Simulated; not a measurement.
## Nudged elastic band run: Si₁₀BO₂₄, charge -1

Input file:

```yaml
crystal:
  lattice:
    - [-2.2675, 3.927425, 5.17]
    - [4.535, 0.0, 5.17]
    - [4.535, 7.85485, 0.0]
  atoms:
    - { symbol: Si, position: [0.90463542, 0.40146374, 0.03375528] }
    - { symbol: Si, position: [0.58107921, 0.11671702, 0.90956534] }
    - { symbol: Si, position: [-0.02203535, -0.00551977, 0.31274877] }
    - { symbol: O, position: [0.0019315, 0.18869564, 0.15469027] }
    - { symbol: O, position: [0.92305568, 0.6061438, 0.0730704] }
    - { symbol: O, position: [0.28003044, 0.67391895, 0.06779157] }
    - { symbol: O, position: [0.41322195, 0.34975962, 0.93202609] }
    - { symbol: O, position: [0.52479301, 0.97427244, 0.09700741] }
    - { symbol: O, position: [0.20499806, 0.91758264, 0.35370668] }
    - { symbol: Si, position: [0.97553977, 0.39029529, 0.51416866] }
    - { symbol: Si, position: [0.55531254, 0.04666274, 0.56798577] }
    - { symbol: B, position: [-0.01006138, 0.02085676, 0.75977654] }
    - { symbol: O, position: [0.06443639, 0.15051041, 0.60764251] }
    - { symbol: O, position: [0.99854917, 0.58994462, 0.55880312] }
    - { symbol: O, position: [0.32811422, 0.59481727, 0.63375824] }
    - { symbol: O, position: [0.42537243, 0.29242867, 0.49677418] }
    - { symbol: O, position: [0.36814995, 0.88032574, 0.71491345] }
    - { symbol: O, position: [0.21703347, 0.98096658, 0.81897507] }
    - { symbol: Si, position: [0.46046921, 0.88655868, 0.29245036] }
    - { symbol: Si, position: [0.05586599, 0.62633233, 0.17993457] }
    - { symbol: Si, position: [0.50818404, 0.48356019, 0.49986262] }
    - { symbol: O, position: [0.55109999, 0.627951, 0.31721337] }
    - { symbol: O, position: [0.5203374, -0.05089497, 0.42698696] }
    - { symbol: O, position: [0.80801325, 0.03930425, 0.47671946] }
    - { symbol: O, position: [0.91778761, 0.8286464, 0.2539839] }
    - { symbol: O, position: [0.09423569, 0.41096592, 0.32333307] }
    - { symbol: O, position: [0.72278646, 0.42689014, 0.55449367] }
    - { symbol: Si, position: [0.07773137, 0.61145152, 0.7006091] }
    - { symbol: Si, position: [0.48316661, 0.53279755, -0.03920156] }
    - { symbol: O, position: [0.58866099, 0.68348056, 0.79454609] }
    - { symbol: O, position: [0.5615374, 0.08134912, 0.74881334] }
    - { symbol: O, position: [0.82846851, 0.11953849, 0.87634997] }
    - { symbol: O, position: [0.96802684, 0.82639911, 0.75925927] }
    - { symbol: O, position: [0.03203421, 0.4086888, 0.84890697] }
    - { symbol: O, position: [0.65553377, 0.41558442, 0.06875796] }
total_charge: -1
basis:
  ecutwfc: 420.0
kpoints:
  mp_grid: { grid: [2, 2, 2] }
hamiltonian:
  xc: pbe
  pseudopotentials: { kind: paw, paw: { folder: soft_1 } }
scf:
  occupations: { method: gaussian, width: 0.02 }
  lower_state_search: "off"
neb:
  images: 5
  f_tol: 0.05
  initial_path: idpp
  max_iterations: 31
  optimiser: lbfgs
  spring: 10.0
  final_atoms:
    - { symbol: Si, position: [0.95473808, 0.39223723, 0.01645153] }
    - { symbol: Si, position: [0.57709873, 0.07317883, 0.92882614] }
    - { symbol: Si, position: [-0.00398384, -0.01435405, 0.2689671] }
    - { symbol: O, position: [0.05731777, 0.14546833, 0.09439821] }
    - { symbol: O, position: [1.07488159, 0.53574311, 0.04401869] }
    - { symbol: O, position: [0.32528183, 0.54600859, 0.18896197] }
    - { symbol: O, position: [0.55082936, 0.3011196, 0.96219622] }
    - { symbol: O, position: [0.51610404, 0.91087084, 0.10222573] }
    - { symbol: O, position: [0.19351518, 0.89421304, 0.35335917] }
    - { symbol: Si, position: [0.96142156, 0.36865604, 0.55161341] }
    - { symbol: Si, position: [0.54710299, 0.11444656, 0.46239589] }
    - { symbol: B, position: [0.39132977, -0.05988901, 0.76971306] }
    - { symbol: O, position: [0.13498805, 0.14151455, 0.60907691] }
    - { symbol: O, position: [0.99991193, 0.59733558, 0.53944664] }
    - { symbol: O, position: [0.29030628, 0.62482999, 0.66935387] }
    - { symbol: O, position: [0.43780466, 0.34880639, 0.49604574] }
    - { symbol: O, position: [0.51879671, 0.91558203, 0.61255439] }
    - { symbol: O, position: [0.15626252, 1.0195976, 0.77192826] }
    - { symbol: Si, position: [0.44209176, 0.89617674, 0.29051313] }
    - { symbol: Si, position: [0.07858469, 0.56855862, 0.21111451] }
    - { symbol: Si, position: [0.50500363, 0.50860809, 0.55347053] }
    - { symbol: O, position: [0.57930344, 0.68109127, 0.38986625] }
    - { symbol: O, position: [0.46786455, 0.10676641, 0.31488598] }
    - { symbol: O, position: [0.80007974, 0.09992783, 0.39245086] }
    - { symbol: O, position: [0.93470953, 0.80558706, 0.22774763] }
    - { symbol: O, position: [0.0051363, 0.37962013, 0.36076887] }
    - { symbol: O, position: [0.70847932, 0.38429126, 0.63524102] }
    - { symbol: Si, position: [0.04168814, 0.64700465, 0.68806736] }
    - { symbol: Si, position: [0.50203437, 0.52087515, 0.0191281] }
    - { symbol: O, position: [0.43946742, 0.73248062, 0.88463707] }
    - { symbol: O, position: [0.43156432, 0.10978592, 0.81295353] }
    - { symbol: O, position: [0.82015933, -0.09351662, 0.87372007] }
    - { symbol: O, position: [0.87232841, 0.88253699, 0.70917117] }
    - { symbol: O, position: [-0.01732513, 0.44006823, 0.82608893] }
    - { symbol: O, position: [0.70512361, 0.47477171, 0.09299311] }
  order_check: true
```

Launched with:

```bash
$ dft run input.yaml --threads 2 --pin off --max-ram 5120MiB --backend cpu --events-out ev --progress --plain --runs-dir out
```

Output, in part (warnings, iteration lines):

```
NEB end point (image 0): max|allowed force component| = 2.929e-2 eV/Å (the criterion of neb.relax_end_points is 1.000e-2)
NEB end point (image 6): max|allowed force component| = 2.172e-2 eV/Å (the criterion of neb.relax_end_points is 1.000e-2)
NEB iter   1: max|band force component| = 6.037e0 eV/Å  barrier→ = 14.0034 eV  barrier← = 14.8104 eV  Δτ_max = 0.1046 Å  (114 SCF iters)
NEB iter   2: max|band force component| = 4.574e0 eV/Å  barrier→ = 12.3708 eV  barrier← = 13.1778 eV  Δτ_max = 0.2000 Å  (128 SCF iters)
NEB iter   3: max|band force component| = 4.903e0 eV/Å  barrier→ = 9.3984 eV  barrier← = 10.2054 eV  Δτ_max = 0.0903 Å  (92 SCF iters)
NEB iter   4: max|band force component| = 4.709e0 eV/Å  barrier→ = 8.3203 eV  barrier← = 9.1273 eV  Δτ_max = 0.1389 Å  (95 SCF iters)
NEB iter   5: max|band force component| = 4.546e0 eV/Å  barrier→ = 7.1435 eV  barrier← = 7.9504 eV  Δτ_max = 0.2000 Å  (73 SCF iters)
NEB iter   6: max|band force component| = 4.952e0 eV/Å  barrier→ = 5.8168 eV  barrier← = 6.6237 eV  Δτ_max = 0.0774 Å  (68 SCF iters)
NEB iter   7: max|band force component| = 1.801e0 eV/Å  barrier→ = 5.6046 eV  barrier← = 6.4115 eV  Δτ_max = 0.0544 Å  (78 SCF iters)
NEB iter   8: max|band force component| = 2.249e0 eV/Å  barrier→ = 5.3598 eV  barrier← = 6.1668 eV  Δτ_max = 0.0444 Å  (71 SCF iters)
[... lines left out ...]
Error: NEB band did not converge after 31 iterations: max|band force component| = 1.42e0 eV/Å (threshold 5.0e-2); raise `neb.max_iterations` in a new run, which can start from the last band evaluated (`neb.initial_path`, with `crystal.atoms` and `neb.final_atoms` set to its first and last images), …
```

The run ended unconverged. The band didn't meet its force threshold, so its energies are provisional: the largest band force was still 1.42 eV/Å, and over the last iterations the top moved between 3.62 and 3.77 eV. Limits of this set-up: coarse k mesh, no spin, though dangling bonds at a vacancy may carry it, a small cell, in which the defect meets its images, charged cell in a uniform background, uncorrected.

Final band (atoms are numbered from 1 in the order of the input):

```json
{"image": "0", "path coordinate (Å)": "0.00", "energy (eV)": "0.00", "Si11–O31 (Å)": "1.75", "B12–O13 (Å)": "1.41", "B12–O32 (Å)": "1.41"}
{"image": "1", "path coordinate (Å)": "1.30", "energy (eV)": "0.06", "Si11–O31 (Å)": "1.78", "B12–O13 (Å)": "1.44", "B12–O32 (Å)": "1.45"}
{"image": "2", "path coordinate (Å)": "2.62", "energy (eV)": "3.43", "Si11–O31 (Å)": "2.04", "B12–O13 (Å)": "1.37", "B12–O32 (Å)": "1.59"}
{"image": "3", "path coordinate (Å)": "3.94", "energy (eV)": "3.62", "Si11–O31 (Å)": "2.19", "B12–O13 (Å)": "1.37", "B12–O32 (Å)": "2.57"}
{"image": "4", "path coordinate (Å)": "5.29", "energy (eV)": "0.18", "Si11–O31 (Å)": "2.71", "B12–O13 (Å)": "1.48", "B12–O32 (Å)": "3.18"}
{"image": "5", "path coordinate (Å)": "6.70", "energy (eV)": "-0.22", "Si11–O31 (Å)": "2.85", "B12–O13 (Å)": "2.28", "B12–O32 (Å)": "3.38"}
{"image": "6", "path coordinate (Å)": "8.12", "energy (eV)": "-0.81", "Si11–O31 (Å)": "3.00", "B12–O13 (Å)": "2.41", "B12–O32 (Å)": "3.30"}
```

Time of the run: 49 min on 2 threads of Arm Neoverse V1, on a shared host, peak memory 1.8 GiB.
